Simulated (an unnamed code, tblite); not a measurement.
# [Ni(SH)4]2- (NiH₄S₄ (-2)): which spin state is lowest

Is the singlet the ground state of [Ni(SH)4]2- (NiH₄S₄ (-2))? Other spin states are computed and compared level by level.

Method: as each input shows; program: unnamed code, Gaussian basis.

Levels to be run: triplet, relaxed (GFN1-xTB, GFN2-xTB, PBE0-D4/def2-TZVPD, PBE-D4/def2-TZVPD, r2SCAN-D4/def2-TZVPD, CAM-B3LYP-D4/def2-TZVPD, HSE06-D4/def2-TZVPD, HF/6-31G, B3LYP-D4/6-31G, MP2/def2-TZVPD); broken-symmetry singlet, at the geometry of the singlet (PBE0-D4/def2-TZVPD, PBE-D4/def2-TZVPD, r2SCAN-D4/def2-TZVPD); the singlet's energies come from earlier runs.

2 further runs of the same task are left out: 2 set aside as unsound or not needed. Runs told in other sessions of the task aren't counted.

## 1. The relaxed structure

The geometry is that of the singlet, from an earlier relaxation (B3LYP-D4/def2-SVPD).

9 atoms, charge -2, spin multiplicity 1.

Atoms are counted from 1 here; the program's logs count them from 0.

Bond lengths: Ni1–S2 2.295 Å, Ni1–S4 2.295 Å, Ni1–S6 2.295 Å, Ni1–S8 2.295 Å, S2–H3 1.357 Å, S4–H5 1.357 Å, S6–H7 1.357 Å, S8–H9 1.357 Å. Angles: S2–Ni1–S4 178.6°, S2–Ni1–S6 90.0°, S2–Ni1–S8 90.0°, S4–Ni1–S6 90.0°, S4–Ni1–S8 90.0°, S6–Ni1–S8 178.6°, Ni1–S2–H3 101.7°, Ni1–S4–H5 101.7°, Ni1–S6–H7 101.7°, Ni1–S8–H9 101.7°.

Formally the metal is d8. No spin-orbit coupling is included. The ion is computed in the gas phase, without counter-ions or solvent.

## 2. Relaxing the triplet

File in.yaml:

```yaml
crystal:
  periodic: [false, false, false]
  atoms:
    - {symbol: Ni, position_ang: [-0.001023, -0.000033, -0.001150]}
    - {symbol: S, position_ang: [-1.697244, 0.163789, 1.536506]}
    - {symbol: H, position_ang: [-1.799603, 1.508240, 1.690483]}
    - {symbol: S, position_ang: [1.732327, -0.165095, -1.496822]}
    - {symbol: H, position_ang: [1.853951, -1.510236, -1.629312]}
    - {symbol: S, position_ang: [0.140483, 2.289270, -0.088228]}
    - {symbol: H, position_ang: [1.148424, 2.468859, -0.979047]}
    - {symbol: S, position_ang: [-0.180480, -2.287878, 0.043116]}
    - {symbol: H, position_ang: [-1.196845, -2.466916, 0.924445]}
basis:
  gaussian: {orbitals: def2-SVPD}
total_charge: -2
magnetization: {spin_polarized: true, initial_magnetization: 2}
hamiltonian: {xc: {name: B3LYP}, dispersion: d4}
scf: {lower_state_search: "off"}
output: {orbitals: {seedname: orbitals}}
relax: {f_tol: 0.02, max_steps: 100}
```

On the command line:

```
$ dft run in.yaml --threads 4 --pin off --events-out ev --progress --plain --max-ram 8704MiB
```

Output (excerpt; [...] marks lines left out):

```text
Functional definition: B3LYP
  name "B3LYP"
  cite "Stephens, Devlin, Chabalowski & Frisch, J. Phys. Chem. 98, 11623 (1994) doi:10.1021/j100096a001"
  cite "Becke, Phys. Rev. A 38, 3098 (1988) doi:10.1103/PhysRevA.38.3098"
  cite "Lee, Yang & Parr, Phys. Rev. B 37, 785 (1988) doi:10.1103/PhysRevB.37.785"
  cite "Vosko, Wilk & Nusair, Can. J. Phys. 58, 1200 (1980) doi:10.1139/p80-159"
[...]
1763 factors; integrals over basis functions are off by at most 3.4e-4 eV
[...]
mean field -84438.68865697 eV, -3103.0645735450 hartree, gradient 7.7e-6 eV, S^2 2.008396; 0 other end points of the search recorded, 0 dependent functions left out
[...]
reference -84438.68891582 eV, -3103.0645830574 hartree; 50, 48 occupied and 124, 126 virtual orbitals, 1763 factors
relax step   1: F+E_penalty+E_count = -84439.38114390 eV  Δ(F+E_penalty+E_count) = +0.000e0 eV  max|allowed force component| = 1.062e0 eV/Å  Δτ_max = 0.0000 Å  (94 SCF iters, accepted)
[...]
relax step   6: F+E_penalty+E_count = -84439.64146240 eV  Δ(F+E_penalty+E_count) = -1.649e-2 eV  max|allowed force component| = 2.458e-1 eV/Å  Δτ_max = 0.1952 Å  (39 SCF iters, accepted)
[...]
relax step  11: F+E_penalty+E_count = -84439.82270537 eV  Δ(F+E_penalty+E_count) = -5.195e-2 eV  max|allowed force component| = 1.839e-1 eV/Å  Δτ_max = 0.1466 Å  (41 SCF iters, accepted)
[...]
relax step  16: F+E_penalty+E_count = -84439.91941797 eV  Δ(F+E_penalty+E_count) = -1.755e-3 eV  max|allowed force component| = 3.570e-2 eV/Å  Δτ_max = 0.0677 Å  (45 SCF iters, accepted)
[...]
relax step  19: F+E_penalty+E_count = -84439.92149787 eV  Δ(F+E_penalty+E_count) = -8.324e-4 eV  max|allowed force component| = 1.331e-2 eV/Å  Δτ_max = 0.0405 Å  (41 SCF iters, accepted)
[...]
relax step  20: F+E_penalty+E_count = -84439.92166972 eV  Δ(F+E_penalty+E_count) = -1.719e-4 eV  max|allowed force component| = 1.853e-2 eV/Å  Δτ_max = 0.0213 Å  (40 SCF iters, accepted)
Total energy: -84439.92193903 eV, -3103.1098958247 hartree
Atom 0 at    -0.115995     0.004729    -0.130180 Å, force    -0.000519    -0.002468     0.001873 eV/Å
Atom 1 at    -0.865046     0.039593     2.120618 Å, force     0.002382    -0.017280    -0.004485 eV/Å
Atom 2 at    -0.789434     1.379975     2.302744 Å, force     0.000004     0.018532     0.001767 eV/Å
Atom 3 at     2.208267    -0.088867    -0.597131 Å, force    -0.002195     0.017823     0.002455 eV/Å
Atom 4 at     2.337305    -1.436694    -0.549218 Å, force    -0.000120    -0.017849    -0.000143 eV/Å
Atom 5 at    -0.578054     2.279817    -0.807021 Å, force    -0.003592    -0.002734     0.005143 eV/Å
Atom 6 at     0.430497     2.385589    -1.705662 Å, force     0.003148     0.001888    -0.005382 eV/Å
Atom 7 at    -0.800736    -2.228403    -0.756313 Å, force     0.005135     0.001399    -0.004560 eV/Å
Atom 8 at    -1.826814    -2.335740     0.122154 Å, force    -0.004243     0.000690     0.003331 eV/Å
Dipole moment:    -0.031280     0.001297    -0.033877 e Å
Checks for a lower state left out: stability, starts, cluster_reference, orbital_swaps, neighbouring_geometries, increment
```

Wall time 79 s (4 threads of Intel Xeon 6975P-C, shared host); peak memory 0.88 GiB.

Step by step: (the energy doesn't fall at every step)

```tsv
step	energy from step 1 (eV)	largest force component (eV/Å)
1	0.0000	1.0618
2	-0.1887	0.4752
3	-0.2380	0.1598
4	-0.2406	0.0773
5	-0.2438	0.0227
6	-0.2603	0.2458
7	-0.2878	0.3743
8	-0.2777	0.1365
9	-0.3412	0.1863
10	-0.3896	0.1474
11	-0.4416	0.1839
12	-0.4980	0.1544
13	-0.5308	0.0833
14	-0.5252	0.1039
15	-0.5365	0.0317
16	-0.5383	0.0357
17	-0.5395	0.0349
18	-0.5325	0.2327
19	-0.5404	0.0133
20	-0.5405	0.0185
```

The force was under the threshold of 0.02 eV/Å already at step 19, but the program went on to step 20.

Close pairs (by a distance rule), those that changed most:

```tsv
bond	before (Å)	after (Å)	change (Å)
Ni1–S8	2.295	2.418	+0.123
Ni1–S6	2.295	2.418	+0.123
Ni1–S4	2.295	2.373	+0.077
Ni1–S2	2.295	2.372	+0.077
S2–H3	1.357	1.355	-0.002
S4–H5	1.357	1.355	-0.002
S6–H7	1.357	1.355	-0.002
S8–H9	1.357	1.355	-0.002
```

## 3. Triplet, first pass, PBE-D4/def2-SVP

start.molden holds the orbitals of an earlier run on this state, given as this run's starting guess.

File in.yaml:

```yaml
crystal:
  periodic: [false, false, false]
  atoms:
    - {symbol: Ni, position_ang: [-0.115995, 0.004729, -0.130180]}
    - {symbol: S, position_ang: [-0.865046, 0.039593, 2.120618]}
    - {symbol: H, position_ang: [-0.789434, 1.379975, 2.302744]}
    - {symbol: S, position_ang: [2.208267, -0.088867, -0.597131]}
    - {symbol: H, position_ang: [2.337305, -1.436694, -0.549218]}
    - {symbol: S, position_ang: [-0.578054, 2.279817, -0.807021]}
    - {symbol: H, position_ang: [0.430497, 2.385589, -1.705662]}
    - {symbol: S, position_ang: [-0.800736, -2.228403, -0.756313]}
    - {symbol: H, position_ang: [-1.826814, -2.335740, 0.122154]}
basis:
  gaussian: {orbitals: def2-SVP, initial_orbitals: start.molden}
total_charge: -2
magnetization: {spin_polarized: true, initial_magnetization: 2}
hamiltonian: {xc: pbe, dispersion: d4}
output: {orbitals: {seedname: orbitals}}
```

Same command.

Output (excerpt; [...] marks lines left out):

```text
Functional definition: PBE
  name "PBE"
  cite "Perdew, Burke & Ernzerhof, Phys. Rev. Lett. 77, 3865 (1996) doi:10.1103/PhysRevLett.77.3865"
  parent pbe
[...]
1444 factors; their error is unknown
[...]
mean field -84407.80950099 eV, -3101.9297854932 hartree, gradient 1.1e-5 eV, S^2 2.002597; 11 other end points of the search recorded, 0 dependent functions left out
reference -84407.80955026 eV, -3101.9297873039 hartree; 50, 48 occupied and 73, 75 virtual orbitals, 1444 factors
Total energy: -84408.19939804 eV, -3101.9441139454 hartree
```

It took 5.5 s on 4 threads of Intel Xeon 6975P-C, shared host.

HOMO 4.98 eV, LUMO 5.66 eV (over both spins); ⟨S²⟩ 2.003 (pure: 2.00). Doubts: highest occupied level lies above zero.

## 4. Triplet, GFN1-xTB

Tight binding, by tblite at 300 K electronic temperature and without a spin-polarisation term:

```python
tblite.interface.Calculator('GFN1-xTB', numbers, positions, charge=-2, uhf=2).singlepoint()
```

Energy -582.1816 eV.

## 5. Triplet, GFN2-xTB

Tight binding, by tblite at 300 K electronic temperature and without a spin-polarisation term:

```python
tblite.interface.Calculator('GFN2-xTB', numbers, positions, charge=-2, uhf=2).singlepoint()
```

Energy -549.6793 eV.

## 6. Triplet, PBE0-D4/def2-TZVPD

Changes to in.yaml since step 3:

```diff
@@ -13,6 +13,7 @@
 basis:
-  gaussian: {orbitals: def2-SVP, initial_orbitals: start.molden}
+  gaussian: {orbitals: def2-TZVPD, initial_orbitals: start.molden}
 total_charge: -2
 magnetization: {spin_polarized: true, initial_magnetization: 2}
-hamiltonian: {xc: pbe, dispersion: d4}
+hamiltonian: {xc: pbe0, dispersion: d4}
+scf: {omitted_lower_state_checks: [starts]}
 output: {orbitals: {seedname: orbitals}}
```

Same command.

Output:

```text
Functional definition: PBE0
  name "PBE0"
  cite "Adamo & Barone, J. Chem. Phys. 110, 6158 (1999) doi:10.1063/1.478522"
  cite "Perdew, Burke & Ernzerhof, Phys. Rev. Lett. 77, 3865 (1996) doi:10.1103/PhysRevLett.77.3865"
  parent pbe
  parameter a = 0.25
  parameter kappa = 0.804
  parameter beta = 0.06672455060314922
  exchange = (1 - a)*pbe_x(kappa = kappa, mu = beta*pi^2/3) + a*exact_x
  correlation = pbe_c(beta = beta)
these checks for a lower state are left out or cut short: starts
2033 factors; their error is unknown
mean field evaluation 1: about -84428.1511 eV, gradient 1.3e2 eV
mean field evaluation 2: about -84432.8623 eV, gradient 7.8e0 eV
mean field evaluation 4: about -84434.0130 eV, gradient 3.0e-2 eV
mean field evaluation 8: about -84434.2098 eV, gradient 1.1e-5 eV
mean field -84434.20981124 eV, -3102.8999790001 hartree, gradient 1.2e-5 eV, S^2 2.008888; 0 other end points of the search recorded, 0 dependent functions left out
reference -84434.20985650 eV, -3102.8999806634 hartree; 50, 48 occupied and 218, 220 virtual orbitals, 2033 factors
Total energy: -84434.55295959 eV, -3102.9125894693 hartree
Checks for a lower state left out: starts
```

It took 22 s on 4 threads of Intel Xeon 6975P-C, shared host; peak memory 2.3 GiB.

HOMO 1.70 eV, LUMO 5.50 eV (over both spins); ⟨S²⟩ 2.009 (pure: 2.00). Doubts: highest occupied level lies above zero.

## 7. Triplet, PBE-D4/def2-TZVPD

Changes to in.yaml since step 6:

```diff
@@ -16,3 +16,3 @@
 magnetization: {spin_polarized: true, initial_magnetization: 2}
-hamiltonian: {xc: pbe0, dispersion: d4}
+hamiltonian: {xc: pbe, dispersion: d4}
 scf: {omitted_lower_state_checks: [starts]}
```

The command is unchanged.

Output:

```text
Functional definition: PBE
  name "PBE"
  cite "Perdew, Burke & Ernzerhof, Phys. Rev. Lett. 77, 3865 (1996) doi:10.1103/PhysRevLett.77.3865"
  parent pbe
  parameter kappa = 0.804
  parameter beta = 0.06672455060314922
  exchange = pbe_x(kappa = kappa, mu = beta*pi^2/3)
  correlation = pbe_c(beta = beta)
these checks for a lower state are left out or cut short: starts
1838 factors; their error is unknown
mean field evaluation 1: about -84430.4926 eV, gradient 1.2e1 eV
mean field evaluation 2: about -84430.9606 eV, gradient 1.2e0 eV
mean field evaluation 4: about -84430.9525 eV, gradient 1.1e-1 eV
mean field evaluation 8: about -84430.9527 eV, gradient 2.4e-5 eV
mean field -84430.95272785 eV, -3102.7802833933 hartree, gradient 1.2e-5 eV, S^2 2.005163; 0 other end points of the search recorded, 0 dependent functions left out
reference -84430.95278215 eV, -3102.7802853889 hartree; 50, 48 occupied and 218, 220 virtual orbitals, 1838 factors
Total energy: -84431.34262993 eV, -3102.7946120305 hartree
Checks for a lower state left out: starts
```

It took 3.8 s on 4 threads of Intel Xeon 6975P-C, shared host; peak memory 0.65 GiB.

HOMO 3.19 eV, LUMO 3.74 eV (over both spins); ⟨S²⟩ 2.005 (pure: 2.00). Doubts: highest occupied level lies above zero.

## 8. Triplet, r2SCAN-D4/def2-TZVPD

Changes to in.yaml since step 7:

```diff
@@ -16,3 +16,3 @@
 magnetization: {spin_polarized: true, initial_magnetization: 2}
-hamiltonian: {xc: pbe, dispersion: d4}
+hamiltonian: {xc: r2scan, dispersion: d4}
 scf: {omitted_lower_state_checks: [starts]}
```

Launched as before.

Output:

```text
Functional definition: r2SCAN
  name "r2SCAN"
  cite "Furness, Kaplan, Ning, Perdew & Sun, J. Phys. Chem. Lett. 11, 8208 (2020) doi:10.1021/acs.jpclett.0c02405"
  cite "Furness, Kaplan, Ning, Perdew & Sun, J. Phys. Chem. Lett. 11, 9248 (2020) doi:10.1021/acs.jpclett.0c03077"
  parent r2scan
  parameter k0 = 0.174
  parameter k1 = 0.065
  parameter a1 = 4.9479
  exchange = r2scan_x(k0 = k0, k1 = k1, a1 = a1)
  correlation = r2scan_c
these checks for a lower state are left out or cut short: starts
1838 factors; their error is unknown
mean field evaluation 1: about -84452.9182 eV, gradient 8.2e0 eV
mean field evaluation 2: about -84453.0331 eV, gradient 3.3e-1 eV
mean field evaluation 4: about -84452.9905 eV, gradient 1.1e-1 eV
mean field evaluation 8: about -84452.9905 eV, gradient 2.5e-5 eV
mean field -84452.99050746 eV, -3103.5901568560 hartree, gradient 1.2e-5 eV, S^2 2.007361; 0 other end points of the search recorded, 0 dependent functions left out
reference -84452.99057386 eV, -3103.5901592962 hartree; 50, 48 occupied and 218, 220 virtual orbitals, 1838 factors
Total energy: -84453.08879747 eV, -3103.5937689474 hartree
Checks for a lower state left out: starts
```

Run time: 17 s. Hardware: 4 threads of Intel Xeon 6975P-C, shared host; peak memory 1.3 GiB.

HOMO 2.73 eV, LUMO 4.27 eV (over both spins); ⟨S²⟩ 2.007 (pure: 2.00). Doubts: highest occupied level lies above zero.

## 9. Triplet, CAM-B3LYP-D4/def2-TZVPD

Changes to in.yaml since step 8:

```diff
@@ -16,3 +16,3 @@
 magnetization: {spin_polarized: true, initial_magnetization: 2}
-hamiltonian: {xc: r2scan, dispersion: d4}
+hamiltonian: {xc: {name: CAM-B3LYP}, dispersion: d4}
 scf: {omitted_lower_state_checks: [starts]}
```

Same command.

Output (excerpt; [...] marks lines left out):

```text
Functional definition: CAM-B3LYP
  name "CAM-B3LYP"
  cite "Yanai, Tew & Handy, Chem. Phys. Lett. 393, 51 (2004) doi:10.1016/j.cplett.2004.06.011"
  cite "Iikura, Tsuneda, Yanai & Hirao, J. Chem. Phys. 115, 3540 (2001) doi:10.1063/1.1383587"
  cite "Becke, Phys. Rev. A 38, 3098 (1988) doi:10.1103/PhysRevA.38.3098"
  cite "Lee, Yang & Parr, Phys. Rev. B 37, 785 (1988) doi:10.1103/PhysRevB.37.785"
  cite "Vosko, Wilk & Nusair, Can. J. Phys. 58, 1200 (1980) doi:10.1139/p80-159"
[...]
  # Exact exchange under (alpha + beta erf(omega r))/r, Becke's under what is left of 1/r.
[...]
1917 factors; their error is unknown
543 factors; integrals over basis functions are off by at most 4.0e-5 eV
[...]
mean field -84459.57608829 eV, -3103.8321724877 hartree, gradient 1.1e-5 eV, S^2 2.008005; 0 other end points of the search recorded, 0 dependent functions left out
reference -84459.57622503 eV, -3103.8321775130 hartree; 50, 48 occupied and 218, 220 virtual orbitals, 1917 factors
Total energy: -84459.93891916 eV, -3103.8455062763 hartree
Checks for a lower state left out: starts
```

Wall time 26 s (4 threads of Intel Xeon 6975P-C, shared host); peak memory 2.7 GiB.

From the report: HOMO 0.49 eV, LUMO 6.02 eV (over both spins); ⟨S²⟩ 2.008 (pure: 2.00). Doubts: highest occupied level lies above zero.

## 10. Triplet, HSE06-D4/def2-TZVPD

Changes to in.yaml since step 9:

```diff
@@ -16,3 +16,3 @@
 magnetization: {spin_polarized: true, initial_magnetization: 2}
-hamiltonian: {xc: {name: CAM-B3LYP}, dispersion: d4}
+hamiltonian: {xc: hse06, dispersion: d4}
 scf: {omitted_lower_state_checks: [starts]}
```

The command is unchanged.

Output (excerpt; [...] marks lines left out):

```text
Functional definition: HSE06
  name "HSE06"
  cite "Heyd, Scuseria & Ernzerhof, J. Chem. Phys. 118, 8207 (2003) doi:10.1063/1.1564060"
  cite "Krukau, Vydrov, Izmaylov & Scuseria, J. Chem. Phys. 125, 224106 (2006) doi:10.1063/1.2404663"
  cite "Heyd & Scuseria, J. Chem. Phys. 120, 7274 (2004) doi:10.1063/1.1668634"
  cite "Ernzerhof & Perdew, J. Chem. Phys. 109, 3313 (1998) doi:10.1063/1.476928"
  cite "Perdew, Burke & Ernzerhof, Phys. Rev. Lett. 77, 3865 (1996) doi:10.1103/PhysRevLett.77.3865"
  parent pbe
[...]
  # The whole range is PBE's own exchange, as in plane waves. The composition of these papers is wPBEh.
[...]
2033 factors; their error is unknown
187 factors; integrals over basis functions are off by at most 1.4e-6 eV
[...]
mean field -84433.27657707 eV, -3102.8656832771 hartree, gradient 1.1e-5 eV, S^2 2.008986; 0 other end points of the search recorded, 0 dependent functions left out
reference -84433.27663740 eV, -3102.8656854939 hartree; 50, 48 occupied and 218, 220 virtual orbitals, 2033 factors
Total energy: -84433.60393831 eV, -3102.8777135805 hartree
Checks for a lower state left out: starts
```

Wall time 22 s (4 threads of Intel Xeon 6975P-C, shared host); peak memory 2.4 GiB.

Report: HOMO 2.08 eV, LUMO 5.15 eV (over both spins); ⟨S²⟩ 2.009 (pure: 2.00). Doubts: highest occupied level lies above zero.

## 11. Triplet, HF/6-31G

Changes to in.yaml since step 10:

```diff
@@ -13,6 +13,6 @@
 basis:
-  gaussian: {orbitals: def2-TZVPD, initial_orbitals: start.molden}
+  gaussian: {orbitals: 6-31G}
 total_charge: -2
 magnetization: {spin_polarized: true, initial_magnetization: 2}
-hamiltonian: {xc: hse06, dispersion: d4}
+hamiltonian: {xc: hf}
 scf: {omitted_lower_state_checks: [starts]}
```

The command is unchanged.

Output:

```text
Functional definition: HF
  name "HF"
  cite "Fock, Z. Phys. 61, 126 (1930) doi:10.1007/BF01340294"
  parent pbe
  exchange = exact_x
  correlation = 0
these checks for a lower state are left out or cut short: starts
962 factors; integrals over basis functions are off by at most 2.9e-4 eV
mean field evaluation 1: about -84322.3783 eV, gradient 3.8e1 eV
mean field evaluation 2: about -84322.4045 eV, gradient 3.8e1 eV
mean field evaluation 4: about -84328.0949 eV, gradient 5.9e0 eV
mean field evaluation 8: about -84328.5579 eV, gradient 7.8e-1 eV
mean field evaluation 16: about -84328.6340 eV, gradient 2.8e-5 eV
mean field -84328.63400109 eV, -3099.0201395390 hartree, gradient 8.8e-6 eV, S^2 2.003135; 0 other end points of the search recorded, 0 dependent functions left out
reference -84328.63400109 eV, -3099.0201395390 hartree; 50, 48 occupied and 39, 41 virtual orbitals, 962 factors
Total energy: -84328.63400109 eV, -3099.0201395390 hartree
Checks for a lower state left out: starts
```

Wall time 1.1 s (4 threads of Intel Xeon 6975P-C, shared host).

HOMO -0.84 eV, LUMO 10.63 eV (over both spins); ⟨S²⟩ 2.003 (pure: 2.00).

## 12. Triplet, B3LYP-D4/6-31G

Changes to in.yaml since step 11:

```diff
@@ -16,3 +16,3 @@
 magnetization: {spin_polarized: true, initial_magnetization: 2}
-hamiltonian: {xc: hf}
+hamiltonian: {xc: {name: B3LYP}, dispersion: d4}
 scf: {omitted_lower_state_checks: [starts]}
```

The command is unchanged.

Output (excerpt; [...] marks lines left out):

```text
Functional definition: B3LYP
  name "B3LYP"
  cite "Stephens, Devlin, Chabalowski & Frisch, J. Phys. Chem. 98, 11623 (1994) doi:10.1021/j100096a001"
  cite "Becke, Phys. Rev. A 38, 3098 (1988) doi:10.1103/PhysRevA.38.3098"
  cite "Lee, Yang & Parr, Phys. Rev. B 37, 785 (1988) doi:10.1103/PhysRevB.37.785"
  cite "Vosko, Wilk & Nusair, Can. J. Phys. 58, 1200 (1980) doi:10.1139/p80-159"
[...]
962 factors; integrals over basis functions are off by at most 2.9e-4 eV
[...]
mean field -84445.83237163 eV, -3103.3271002164 hartree, gradient 7.3e-6 eV, S^2 2.003182; 0 other end points of the search recorded, 0 dependent functions left out
reference -84445.83266117 eV, -3103.3271108568 hartree; 50, 48 occupied and 39, 41 virtual orbitals, 962 factors
Total energy: -84446.46761477 eV, -3103.3504449712 hartree
Checks for a lower state left out: starts
```

Run time: 3 s. Hardware: 4 threads of Intel Xeon 6975P-C, shared host.

HOMO 2.58 eV, LUMO 6.67 eV (over both spins); ⟨S²⟩ 2.003 (pure: 2.00). Doubts: highest occupied level lies above zero.

## 13. Triplet, MP2/def2-TZVPD

Changes to in.yaml since step 12:

```diff
@@ -13,6 +13,6 @@
 basis:
-  gaussian: {orbitals: 6-31G}
+  gaussian: {orbitals: def2-TZVPD, initial_orbitals: start.molden}
 total_charge: -2
 magnetization: {spin_polarized: true, initial_magnetization: 2}
-hamiltonian: {xc: {name: B3LYP}, dispersion: d4}
+correlation: {method: mp2}
 scf: {omitted_lower_state_checks: [starts]}
```

Launched as before.

Output:

```text
Functional definition: HF
  name "HF"
  cite "Fock, Z. Phys. 61, 126 (1930) doi:10.1007/BF01340294"
  parent pbe
  exchange = exact_x
  correlation = 0
these checks for a lower state are left out or cut short: starts
1861 factors; integrals over basis functions are off by at most 1.0e-3 eV
mean field evaluation 1: about -84338.1381 eV, gradient 3.4e1 eV
mean field evaluation 2: about -84340.7026 eV, gradient 2.4e0 eV
mean field evaluation 4: about -84341.1417 eV, gradient 1.0e0 eV
mean field evaluation 8: about -84341.1491 eV, gradient 7.7e-4 eV
mean field -84341.14911977 eV, -3099.4800616676 hartree, gradient 8.9e-6 eV, S^2 2.008429; 0 other end points of the search recorded, 0 dependent functions left out
25 core orbitals not correlated: weight in the atoms' cores, before any rotation towards them, 1.000 or more for the frozen orbitals, at most 0.000 for the correlated occupied ones
reference -84341.14911977 eV, -3099.4800616676 hartree; 25, 23 occupied and 218, 220 virtual orbitals, 1861 factors
second order -35.02143632 eV of doubles, -0.00000000 eV of singles
Total energy: -84376.17055609 eV, -3100.7670757138 hartree
Checks for a lower state left out: starts
```

Run time: 11 s. Hardware: 4 threads of Intel Xeon 6975P-C, shared host; peak memory 1.3 GiB.

Report: Hartree-Fock HOMO -0.97 eV, LUMO 6.64 eV (over both spins); ⟨S²⟩ 2.008 (pure: 2.00).

## 14. Triplet less singlet

The singlet's energies are those of its earlier runs, whose logs aren't repeated here.

```tsv
level	triplet less singlet (kJ/mol)	time
GFN1-xTB	+82.6	-
GFN2-xTB	+48.2	-
HF/6-31G	-325.9	1.8 s
HF/def2-TZVPD	-290.1	
PBE-D4/def2-TZVPD	+39.3	5.8 s
r2SCAN-D4/def2-TZVPD	-5.6	21 s
B3LYP-D4/6-31G	-91.0	4.2 s
PBE0-D4/def2-TZVPD	-26.9	26 s
HSE06-D4/def2-TZVPD	-27.2	26 s
CAM-B3LYP-D4/def2-TZVPD	-22.7	34 s
MP2/def2-TZVPD	-49.3	19 s
```

Times add the two runs. Tight binding without a spin term can't rank spin states.

[end of part 1 of 2]
